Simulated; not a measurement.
# Pb: stiffness from strained cells, part 4 of 4

Aim: the elastic tensor from the stress of slightly strained cells, and the moduli that follow. Runs: cell and atoms relaxed (PAW); reference run (PAW); cell relaxed at 2 GPa (PAW); at 2 GPa (PAW).

DFT r²SCAN.

### 5 At 2 GPa, PAW

Contents of input.yaml:

```yaml
crystal:
  lattice:
    - [0.0, 2.4638114579, 2.4638114579]
    - [2.4638114579, 0.0, 2.4638114579]
    - [2.4638114579, 2.4638114579, 0.0]
  atoms:
    - { symbol: Pb, position: [0.0, 0.0, 0.0] }
kpoints:
  mp_grid: { grid: [20, 20, 20] }
scf:
  occupations: { method: fermi_dirac, width: 0.1 }
hamiltonian:
  xc: r2scan
  pseudopotentials: { kind: paw }
elastic:
  mode: relaxed_ion
  stencil: two_point
  amplitude: 0.008
```

Launch:

```console
> dft run input.yaml --threads 1 --pin off --max-ram 2560MiB --backend cpu --events-out ev --progress --plain --runs-dir out
```

Log:

```text
Engine: dft
Pseudopotentials: kind: paw
Pseudopotential: Pb, paw, valence charge 14, recommended cutoff 500 eV (meta_gga), Pb.paw
Functional definition: r2SCAN
  parameter k0 = 0.174
  parameter k1 = 0.065
  parameter a1 = 4.9479
  exchange = r2scan_x(k0 = k0, k1 = k1, a1 = a1)
  correlation = r2scan_c
Crystal: 1 atoms, lattice volume = 29.912 Å³
Basis set: ecut = 500 eV, 749 PW (Γ), exchange–correlation on 108×108×108 points (64 copies of the dense FFT grid, shifted against one another)
Bands: 11, of which v1, the nominal top of the filled ones, is band 7 counted from 1 (6 counted from 0)
Symmetry: 48 space group operations
Space group: Fm-3m (ITA 225), of the structure as read, at distance tolerance 3.1e-5 Å
k-points: 256 of 8000
Non-local potential: Pb, projectors of the file, l = 0: 2, l = 1: 2, l = 2: 2, l = 3: 2
PAW form: soft (Blöchl's): semilocal exchange-correlation on the pseudo side does not see the compensation charge
PAW frozen core: Pb, regenerated for the run's functional (the file was generated under x = pbe(κ = 0.804, μ = 0.2195149727645171), c = pbe(β = 0.06672455060314922))
PAW one-centre angular grid: Pb, 590 points (default); XC on 160 Gauss nodes
Initial density: superposition of atomic densities (neutral atoms: chi_scale 0, normalization atom), corrected by the library's trained network
Initial wavefunctions: pseudopotential atomic-orbital guess
Functional: x = r2scan, c = r2scan; τ floored in thin density (d = 2e-4 eV/Å³)
SCF iter   1: F=—  HF=-11920.857082 eV  |F-HF|=—  |Δ(HF+E_count)|=         —  Δρ=6.65e-3  dr2=9.37e-3  dr2_τ=7.20e-4  ethr=1.77e-3  ⟨swp⟩=5.8  Hψ=19136  notcnv=0
preconditioner: auto → none  [metal: Δε(μ)=0.039 eV  Ē_g=21.046 eV  σ=0.100 eV  W_gap=0.10  n_scr=8 (ndim 8)  ℏωp=25.4 eV  f_vac=0.000  D(μ)=0.47/eV (n_scr^D=0)  sad-step TF]
SCF iter   2: F=—  HF=-11920.857839 eV  |F-HF|=—  |Δ(HF+E_count)|=   7.57e-4  Δρ=3.01e-3  dr2=2.19e-3  dr2_τ=5.65e-5  ethr=6.69e-5  ⟨swp⟩=3.0  Hψ=7409  notcnv=0  defer=19
SCF iter   3: F=—  HF=-11920.857602 eV  |F-HF|=—  |Δ(HF+E_count)|=   2.37e-4  Δρ=3.29e-4  dr2=3.70e-5  dr2_τ=2.11e-6  ethr=1.56e-5  ⟨swp⟩=2.0  Hψ=4470  notcnv=0  defer=19
SCF iter   4: F=—  HF=-11920.857667 eV  |F-HF|=—  |Δ(HF+E_count)|=   6.47e-5  Δρ=1.21e-4  dr2=3.93e-6  dr2_τ=1.98e-7  ethr=2.64e-7  ⟨swp⟩=2.8  Hψ=4422  notcnv=0  defer=19
SCF iter   5: F=—  HF=-11920.857672 eV  |F-HF|=—  |Δ(HF+E_count)|=   5.41e-6  Δρ=2.98e-5  dr2=1.62e-7  dr2_τ=7.59e-9  ethr=2.80e-8  ⟨swp⟩=2.9  Hψ=4613  notcnv=0  defer=19
SCF iter   6: F=—  HF=-11920.857672 eV  |F-HF|=—  |Δ(HF+E_count)|=   2.08e-7  Δρ=4.88e-6  dr2=7.46e-9  dr2_τ=1.24e-10  ethr=1.16e-9  ⟨swp⟩=2.8  Hψ=4379  notcnv=0  defer=19
SCF iter   7: F=—  HF=-11920.857672 eV  |F-HF|=—  |Δ(HF+E_count)|=  2.29e-10  Δρ=3.02e-7  dr2=3.15e-11  dr2_τ=2.80e-12  ethr=5.33e-11  ⟨swp⟩=2.0  Hψ=4313  notcnv=0  defer=19
SCF iter   8: F=—  HF=-11920.857672 eV  |F-HF|=—  |Δ(HF+E_count)|=  9.09e-11  Δρ=3.73e-8  dr2=3.61e-13  dr2_τ=1.94e-14  ethr=2.25e-13 (applied; sched 1.00e-12)  ⟨swp⟩=2.1  Hψ=4629  notcnv=0  defer=25
SCF iter   9: F=-11920.857672 eV  HF=-11920.857672 eV  |F-HF|=1.82e-12  |Δ(HF+E_count)|=  1.82e-12  Δρ=3.98e-9  dr2=4.39e-15  dr2_τ=8.04e-17  ethr=1.00e-12  ⟨swp⟩=6.2  Hψ=13122  notcnv=0
SCF 1 converged in 9 iterations: F = -11920.857672 eV  dr2 = 4.39e-15
Initial density: handed on by an earlier stage of this run
Initial wavefunctions: those handed on with the density
iter 1 solved again at ethr=1.00e-12 eV; its pass at ethr=3.10e-3 eV (dr2=9.06e-15 eV) is discarded
SCF iter   1: F=—  HF=-11920.857672 eV  |F-HF|=—  |Δ(HF+E_count)|=         —  Δρ=3.99e-9  dr2=4.44e-15  dr2_τ=8.43e-17  ethr=1.00e-12  ⟨swp⟩=2.1  Hψ=23889  notcnv=0
preconditioner: auto → none  [metal: Δε(μ)=0.029 eV  Ē_g=20.932 eV  σ=0.100 eV  W_gap=0.07  n_scr=8 (ndim 8)  ℏωp=25.4 eV  f_vac=0.000  D(μ)=0.47/eV (n_scr^D=0)]
SCF iter   2: F=-11920.857672 eV  HF=-11920.857672 eV  |F-HF|=1.82e-12  |Δ(HF+E_count)|=  3.64e-12  Δρ=2.04e-9  dr2=1.25e-15  dr2_τ=2.42e-17  ethr=1.00e-12  ⟨swp⟩=4.1  Hψ=8366  notcnv=0
SCF 2 converged in 2 iterations: F = -11920.857672 eV  dr2 = 1.25e-15
Crystal: 1 atoms, lattice volume = 29.673 Å³
Basis set: ecut = 500 eV, 741 PW (Γ), exchange–correlation on 108×108×108 points (64 copies of the dense FFT grid, shifted against one another)
Symmetry: 16 space group operations
k-points: 641 of 8000
iter 1 solved again at ethr=1.87e-7 eV; its pass at ethr=3.10e-3 eV (dr2=2.61e-5 eV) is discarded
SCF iter   1: F=—  HF=-11920.852429 eV  |F-HF|=—  |Δ(HF+E_count)|=         —  Δρ=2.52e-4  dr2=2.44e-5  dr2_τ=6.06e-4  ethr=1.87e-7  ⟨swp⟩=2.6  Hψ=66213  notcnv=0  defer=14
preconditioner: auto → none  [metal: Δε(μ)=0.016 eV  Ē_g=20.980 eV  σ=0.100 eV  W_gap=0.04  n_scr=8 (ndim 8)  ℏωp=25.5 eV  f_vac=0.000  D(μ)=0.47/eV (n_scr^D=0)]
SCF iter   2: F=—  HF=-11920.854352 eV  |F-HF|=—  |Δ(HF+E_count)|=   1.92e-3  Δρ=9.02e-5  dr2=1.73e-6  dr2_τ=1.39e-7  ethr=1.74e-7  ⟨swp⟩=2.1  Hψ=11694  notcnv=0  defer=14
SCF iter   3: F=—  HF=-11920.854354 eV  |F-HF|=—  |Δ(HF+E_count)|=   2.33e-6  Δρ=5.47e-5  dr2=6.18e-7  dr2_τ=1.16e-8  ethr=1.23e-8  ⟨swp⟩=2.0  Hψ=8310  notcnv=0  defer=14
SCF iter   4: F=—  HF=-11920.854355 eV  |F-HF|=—  |Δ(HF+E_count)|=   7.61e-7  Δρ=6.37e-6  dr2=1.13e-8  dr2_τ=9.43e-10  ethr=4.42e-9  ⟨swp⟩=2.5  Hψ=11145  notcnv=0  defer=14
SCF iter   5: F=—  HF=-11920.854355 eV  |F-HF|=—  |Δ(HF+E_count)|=   3.55e-9  Δρ=3.55e-6  dr2=4.57e-9  dr2_τ=5.18e-11  ethr=8.08e-11  ⟨swp⟩=2.0  Hψ=11222  notcnv=0  defer=14
SCF iter   6: F=—  HF=-11920.854355 eV  |F-HF|=—  |Δ(HF+E_count)|=   1.74e-9  Δρ=1.42e-6  dr2=7.37e-10  dr2_τ=8.10e-12  ethr=3.26e-11  ⟨swp⟩=2.5  Hψ=9902  notcnv=0  defer=14
SCF iter   7: F=—  HF=-11920.854355 eV  |F-HF|=—  |Δ(HF+E_count)|=  3.18e-10  Δρ=6.81e-7  dr2=1.71e-10  dr2_τ=2.11e-12  ethr=5.27e-12  ⟨swp⟩=1.8  Hψ=8745  notcnv=0  defer=14
SCF iter   8: F=—  HF=-11920.854355 eV  |F-HF|=—  |Δ(HF+E_count)|=  1.22e-10  Δρ=2.11e-7  dr2=1.65e-11  dr2_τ=2.09e-13  ethr=1.22e-12  ⟨swp⟩=2.5  Hψ=10274  notcnv=0  defer=14
SCF iter   9: F=—  HF=-11920.854355 eV  |F-HF|=—  |Δ(HF+E_count)|=  3.64e-12  Δρ=7.15e-8  dr2=1.88e-12  dr2_τ=2.34e-14  ethr=1.18e-13 (applied; sched 1.00e-12)  ⟨swp⟩=2.5  Hψ=9859  notcnv=0  defer=52
SCF iter  10: F=-11920.854355 eV  HF=-11920.854355 eV  |F-HF|=0.00e0  |Δ(HF+E_count)|=  5.46e-12  Δρ=5.31e-10  dr2=7.16e-17  dr2_τ=3.20e-18  ethr=1.00e-12  ⟨swp⟩=3.1  Hψ=29182  notcnv=0
SCF 3 converged in 10 iterations: F = -11920.854355 eV  dr2 = 7.16e-17
Crystal: 1 atoms, lattice volume = 30.152 Å³
iter 1 solved again at ethr=2.16e-10 eV; its pass at ethr=3.10e-3 eV (dr2=3.02e-8 eV) is discarded
SCF iter   1: F=—  HF=-11920.860275 eV  |F-HF|=—  |Δ(HF+E_count)|=         —  Δρ=9.82e-6  dr2=3.01e-8  dr2_τ=2.12e-7  ethr=2.16e-10  ⟨swp⟩=3.3  Hψ=64407  notcnv=0  defer=1
preconditioner: auto → none  [metal: Δε(μ)=0.007 eV  Ē_g=20.892 eV  σ=0.100 eV  W_gap=0.02  n_scr=8 (ndim 8)  ℏωp=25.3 eV  f_vac=0.000  D(μ)=0.48/eV (n_scr^D=0)]
SCF iter   2: F=—  HF=-11920.860278 eV  |F-HF|=—  |Δ(HF+E_count)|=   2.72e-6  Δρ=6.53e-6  dr2=1.28e-8  dr2_τ=5.13e-10  ethr=2.15e-10  ⟨swp⟩=2.3  Hψ=11880  notcnv=0  defer=1
SCF iter   3: F=—  HF=-11920.860278 eV  |F-HF|=—  |Δ(HF+E_count)|=   1.53e-8  Δρ=4.71e-6  dr2=6.35e-9  dr2_τ=1.88e-10  ethr=9.13e-11  ⟨swp⟩=1.0  Hψ=7087  notcnv=0  defer=1
SCF iter   4: F=—  HF=-11920.860278 eV  |F-HF|=—  |Δ(HF+E_count)|=   1.73e-8  Δρ=1.16e-6  dr2=4.51e-10  dr2_τ=1.19e-11  ethr=4.53e-11  ⟨swp⟩=2.1  Hψ=11059  notcnv=0  defer=1
SCF iter   5: F=—  HF=-11920.860278 eV  |F-HF|=—  |Δ(HF+E_count)|=  2.29e-10  Δρ=6.06e-7  dr2=1.37e-10  dr2_τ=1.28e-12  ethr=3.22e-12  ⟨swp⟩=2.4  Hψ=10204  notcnv=0  defer=1
SCF iter   6: F=—  HF=-11920.860278 eV  |F-HF|=—  |Δ(HF+E_count)|=  7.09e-11  Δρ=2.36e-7  dr2=2.01e-11  dr2_τ=1.94e-13  ethr=9.75e-13 (applied; sched 1.00e-12)  ⟨swp⟩=2.2  Hψ=8923  notcnv=0  defer=1
SCF iter   7: F=—  HF=-11920.860278 eV  |F-HF|=—  |Δ(HF+E_count)|=  3.64e-12  Δρ=1.08e-7  dr2=4.19e-12  dr2_τ=4.56e-14  ethr=1.44e-13 (applied; sched 1.00e-12)  ⟨swp⟩=2.3  Hψ=9539  notcnv=0  defer=52
SCF iter   8: F=—  HF=-11920.860278 eV  |F-HF|=—  |Δ(HF+E_count)|=    0.00e0  Δρ=3.25e-8  dr2=3.90e-13  dr2_τ=5.19e-15  ethr=2.99e-14 (applied; sched 1.00e-12)  ⟨swp⟩=2.6  Hψ=10739  notcnv=0  defer=52
SCF iter   9: F=-11920.860278 eV  HF=-11920.860278 eV  |F-HF|=0.00e0  |Δ(HF+E_count)|=    0.00e0  Δρ=9.26e-9  dr2=3.11e-14  dr2_τ=3.37e-16  ethr=1.00e-12  ⟨swp⟩=4.4  Hψ=23256  notcnv=0
SCF 4 converged in 9 iterations: F = -11920.860278 eV  dr2 = 3.11e-14
Symmetry: 8 space group operations
k-points: 1166 of 8000
iter 1 solved again at ethr=1.56e-7 eV; its pass at ethr=3.10e-3 eV (dr2=2.18e-5 eV) is discarded
SCF iter   1: F=—  HF=-11920.857014 eV  |F-HF|=—  |Δ(HF+E_count)|=         —  Δρ=2.59e-4  dr2=3.62e-5  dr2_τ=2.00e-4  ethr=1.56e-7  ⟨swp⟩=3.3  Hψ=119301  notcnv=0  defer=25
preconditioner: auto → none  [metal: Δε(μ)=0.003 eV  Ē_g=20.933 eV  σ=0.100 eV  W_gap=0.01  n_scr=8 (ndim 8)  ℏωp=25.4 eV  f_vac=0.000  D(μ)=0.47/eV (n_scr^D=0)]
SCF iter   2: F=—  HF=-11920.857547 eV  |F-HF|=—  |Δ(HF+E_count)|=   5.33e-4  Δρ=7.74e-5  dr2=1.96e-6  dr2_τ=1.54e-7  ethr=1.56e-7  ⟨swp⟩=2.0  Hψ=21130  notcnv=0  defer=25
SCF iter   3: F=—  HF=-11920.857548 eV  |F-HF|=—  |Δ(HF+E_count)|=   7.52e-7  Δρ=4.31e-5  dr2=4.97e-7  dr2_τ=6.11e-9  ethr=1.40e-8  ⟨swp⟩=1.3  Hψ=13372  notcnv=0  defer=25
SCF iter   4: F=—  HF=-11920.857548 eV  |F-HF|=—  |Δ(HF+E_count)|=   1.51e-7  Δρ=1.04e-5  dr2=5.28e-8  dr2_τ=4.70e-10  ethr=3.55e-9  ⟨swp⟩=2.3  Hψ=20176  notcnv=0  defer=25
SCF iter   5: F=—  HF=-11920.857548 eV  |F-HF|=—  |Δ(HF+E_count)|=  9.62e-10  Δρ=5.01e-6  dr2=1.26e-8  dr2_τ=5.05e-11  ethr=3.77e-10  ⟨swp⟩=1.1  Hψ=13105  notcnv=0  defer=25
SCF iter   6: F=—  HF=-11920.857548 eV  |F-HF|=—  |Δ(HF+E_count)|=  2.44e-10  Δρ=2.73e-6  dr2=3.82e-9  dr2_τ=1.68e-11  ethr=8.99e-11  ⟨swp⟩=1.0  Hψ=12742  notcnv=0  defer=25
SCF iter   7: F=—  HF=-11920.857548 eV  |F-HF|=—  |Δ(HF+E_count)|=  8.55e-11  Δρ=1.67e-6  dr2=1.41e-9  dr2_τ=7.08e-12  ethr=2.73e-11  ⟨swp⟩=1.0  Hψ=12742  notcnv=0  defer=25
SCF iter   8: F=—  HF=-11920.857548 eV  |F-HF|=—  |Δ(HF+E_count)|=  8.91e-11  Δρ=8.81e-7  dr2=3.93e-10  dr2_τ=2.36e-12  ethr=1.01e-11  ⟨swp⟩=1.0  Hψ=12744  notcnv=0  defer=25
SCF iter   9: F=—  HF=-11920.857548 eV  |F-HF|=—  |Δ(HF+E_count)|=  1.82e-11  Δρ=2.47e-7  dr2=3.10e-11  dr2_τ=1.56e-13  ethr=2.81e-12  ⟨swp⟩=1.9  Hψ=17666  notcnv=0  defer=25
SCF iter  10: F=-11920.857548 eV  HF=-11920.857548 eV  |F-HF|=3.64e-12  |Δ(HF+E_count)|=  5.46e-12  Δρ=2.41e-9  dr2=8.48e-16  dr2_τ=3.41e-16  ethr=1.00e-12  ⟨swp⟩=3.7  Hψ=55997  notcnv=0
SCF 5 converged in 10 iterations: F = -11920.857548 eV  dr2 = 8.48e-16
iter 1 solved again at ethr=7.28e-11 eV; its pass at ethr=3.10e-3 eV (dr2=1.02e-8 eV) is discarded
SCF iter   1: F=—  HF=-11920.857548 eV  |F-HF|=—  |Δ(HF+E_count)|=         —  Δρ=6.23e-6  dr2=1.03e-8  dr2_τ=2.07e-8  ethr=7.28e-11  ⟨swp⟩=2.7  Hψ=112508  notcnv=0  defer=3
preconditioner: auto → none  [metal: Δε(μ)=0.008 eV  Ē_g=20.933 eV  σ=0.100 eV  W_gap=0.02  n_scr=8 (ndim 8)  ℏωp=25.4 eV  f_vac=0.000  D(μ)=0.47/eV (n_scr^D=0)]
SCF iter   2: F=—  HF=-11920.857548 eV  |F-HF|=—  |Δ(HF+E_count)|=   2.65e-7  Δρ=2.29e-6  dr2=6.01e-10  dr2_τ=2.01e-10  ethr=7.28e-11  ⟨swp⟩=2.0  Hψ=21146  notcnv=0  defer=3
SCF iter   3: F=—  HF=-11920.857548 eV  |F-HF|=—  |Δ(HF+E_count)|=   1.08e-8  Δρ=1.21e-6  dr2=1.94e-10  dr2_τ=4.16e-11  ethr=4.29e-12  ⟨swp⟩=2.0  Hψ=15103  notcnv=0  defer=3
SCF iter   4: F=—  HF=-11920.857548 eV  |F-HF|=—  |Δ(HF+E_count)|=   3.93e-9  Δρ=1.03e-7  dr2=2.91e-12  dr2_τ=1.02e-13  ethr=1.39e-12  ⟨swp⟩=2.1  Hψ=20962  notcnv=0  defer=3
SCF iter   5: F=—  HF=-11920.857548 eV  |F-HF|=—  |Δ(HF+E_count)|=  9.09e-12  Δρ=3.76e-8  dr2=2.73e-13  dr2_τ=1.87e-14  ethr=2.08e-14 (applied; sched 1.00e-12)  ⟨swp⟩=2.0  Hψ=21492  notcnv=0  defer=85
SCF iter   6: F=-11920.857548 eV  HF=-11920.857548 eV  |F-HF|=3.64e-12  |Δ(HF+E_count)|=  1.46e-11  Δρ=4.97e-9  dr2=7.53e-15  dr2_τ=2.15e-16  ethr=1.00e-12  ⟨swp⟩=4.8  Hψ=43201  notcnv=0
SCF 6 converged in 6 iterations: F = -11920.857548 eV  dr2 = 7.53e-15
SCF converged after 2 iterations
Free energy (F): -11920.857672 eV
Harris-Foulkes:  -11920.857672 eV  (|F-HF|=1.82e-12)
Internal energy: -11920.842160 eV  (E = F + TS)
E sigma→0 (E₀):  -11920.849916 eV
Entropy (-TS):   -0.015512 eV (-15.512 meV/atom)
Fermi energy:    11.165101 eV
--- Per-component energies (eV) ---
  E_band       = -42.693856
  E_kinetic    = 288.880903
  E_local      = -1008.227710  (includes V_loc(G=0)·N_el)
  E_nonlocal   = 350.341517
  E_hartree    = 402.269958
  E_xc         = -208.205040
  E_vxc        = -145.276880  (∫ρ·V_xc dr)
  E_paw        = -10433.861390  (= ΣΔE_a)
  E_vpaw       = -343.700188  (= ΣTr[D̂ρ^β])
  E_aug_tail   = 0.000020  (compensation charges beyond the density's cutoff)
  E_vtau       = 10.748566  (kinetic-family band-sum trace: ∫τ·v_τ [+ j·A + Jᵃ·Aᵃ] dr)
  E_ewald      = -1313.005921
  E_core_change = 0.965502  (= ΣΔE_core)
  E_smearing   = -0.015512  (= −TS)
  E_closure    = 0.000000  (closes the sum)
  Σ components = -11920.857672   (vs F -11920.857672, Δ=0.00e0)
--- Forces (eV/Å), atoms counted from 1 ---
  atom   1  Pb     0.00000000     0.00000000    -0.00000000
  max |Σ_I F_I| component: 8.41e-30 eV/Å
--- Stress (GPa, compression-positive) ---
        1.979025       0.000000       0.000000
        0.000000       1.979025       0.000000
        0.000000       0.000000       1.979025
  P = ⅓ Tr σ = 1.9790 GPa (19.790 kbar)
--- Band table (eV; the first three rows and the last of 256) ---
  k-point 0: bands = ["-6.6774", "-6.6774", "-6.6774", "-6.5248", "-6.5248", "-1.2829", "18.9558", "18.9558", "18.9558", "21.4531", "23.6077"]
  k-point 1: bands = ["-6.6776", "-6.6733", "-6.6733", "-6.5252", "-6.5252", "-1.2316", "18.2985", "18.8892", "18.8892", "21.3081", "23.8796"]
  k-point 2: bands = ["-6.6782", "-6.6623", "-6.6623", "-6.5252", "-6.5252", "-1.0774", "16.8640", "18.7063", "18.7063", "21.1083", "24.3405"]
  k-point 255: bands = ["-6.6649", "-6.6125", "-6.6125", "-6.4731", "-6.3355", "4.2806", "9.6093", "9.6093", "11.4618", "22.7557", "23.9799"]
--- Elastic constants: 2 strain directions × 2 members + reference (group order 48) ---
  dense FFT box of the reference and of every strained cell: 27×27×27
  strains applied: 11, 23; error gains: componentwise 1.00 (the most a stress slope's error grows in a printed constant), spectral 1.73 (1 for all six strains in a standard setting)
  C = ∂σ_k/∂η_j (tension-positive GPa; Voigt order 11 22 33 23 13 12):
        59.613     50.242     50.242     -0.000      0.000      0.000
        50.242     59.613     50.242      0.000      0.000     -0.000
        50.242     50.242     59.613      0.000      0.000      0.000
         0.000      0.000      0.000     19.815      0.000     -0.000
         0.000      0.000     -0.000     -0.000     19.815      0.000
         0.000     -0.000      0.000     -0.000      0.000     19.815
  reference stress σ⁰ (GPa):     -1.979     -1.979     -1.979      0.000      0.000     -0.000
  C* (energy form; C + prestress term) asymmetry max|C*_kj − C*_jk| = 1.421e-14 GPa — a small one proves nothing (zero by symmetry where the batch's group is 432, −43m or m−3m); a large one is finite-difference/SCF noise where every solve meets its electron count
  moduli (Voigt/Reuss/Hill, GPa): K = 53.37/53.37/53.37   G = 13.76/8.65/11.20   E = 31.42   ν = 0.402
  mechanically stable: yes (min eigenvalue of sym C = 9.37 GPa)
  strain η (Voigt 11):  stress-route row diagonal C_11 = 59.61 GPa, energy-path curvature d²(F+E_count+ΔE)/dδ²/Ω₀ = 59.58 GPa
         δ    σ_11 (GPa)             F (eV)   n_scf  n_hpsi   n_pw
    -8.000e-3      -2.4669      -11920.8543552      10  186842    769   relax 0 steps, max|allowed force component| 0.00e0 eV/Å
     8.000e-3      -1.5131      -11920.8602777       9  167402    782   relax 0 steps, max|allowed force component| 0.00e0 eV/Å
  strain η (Voigt 23):  stress-route row diagonal C_44 = 19.82 GPa, energy-path curvature d²(F+E_count+ΔE)/dδ²/Ω₀ = 20.78 GPa
         δ    σ_23 (GPa)             F (eV)   n_scf  n_hpsi   n_pw
    -8.000e-3      -0.1585      -11920.8575483      10  317689    773   relax 0 steps, max|allowed force component| 0.00e0 eV/Å
     8.000e-3       0.1585      -11920.8575483       6  253156    773   relax 0 steps, max|allowed force component| 0.00e0 eV/Å
```

It took 96 s on 1 thread of Intel Xeon 6975P-C (Granite Rapids), shared host; peak memory 0.84 GiB.

C in GPa (Voigt order xx, yy, zz, yz, xz, xy):

```
59.6 50.2 50.2  0.0  0.0  0.0
50.2 59.6 50.2  0.0  0.0  0.0
50.2 50.2 59.6  0.0  0.0  0.0
 0.0  0.0  0.0 19.8  0.0  0.0
 0.0  0.0  0.0  0.0 19.8  0.0
 0.0  0.0  0.0  0.0  0.0 19.8
```

### 6 All runs together

```
              run   C11   C12   C44     K     G     E  Poisson ratio
ions relaxed, PAW  49.5  41.2  17.2  44.0   9.8  27.3          0.396
    at 2 GPa, PAW  59.6  50.2  19.8  53.4  11.2  31.4          0.402
```

Constants and moduli in GPa; K, G and E are Hill averages.

### 7 Summary of results

The summary covers parts 1 to 4.

| quantity | value |
| --- | --- |
| C11 (PAW) | 50 GPa |
| C12 (PAW) | 41 GPa |
| C44 (PAW) | 17 GPa |
| bulk, shear and Young's modulus | 44, 10, 27 GPa |
| Debye temperature from sound speeds | 98 K |
| universal anisotropy index | 2.85 |

What this shows: All eigenvalues are positive, so the crystal is mechanically stable; by PAW K = 44 and G = 10 GPa, K/G = 4.49, on the ductile side of Pugh's rough line at 1.75, which was drawn for metals. Young's modulus runs from 12 to 46 GPa with direction. At 2 GPa K rises to 53 GPa. Cautions: frozen-core PAW files fitted under PBE, their cores solved anew for the functional of the run; responses of metals move with mesh and smearing; no spin-orbit coupling on heavy atoms.
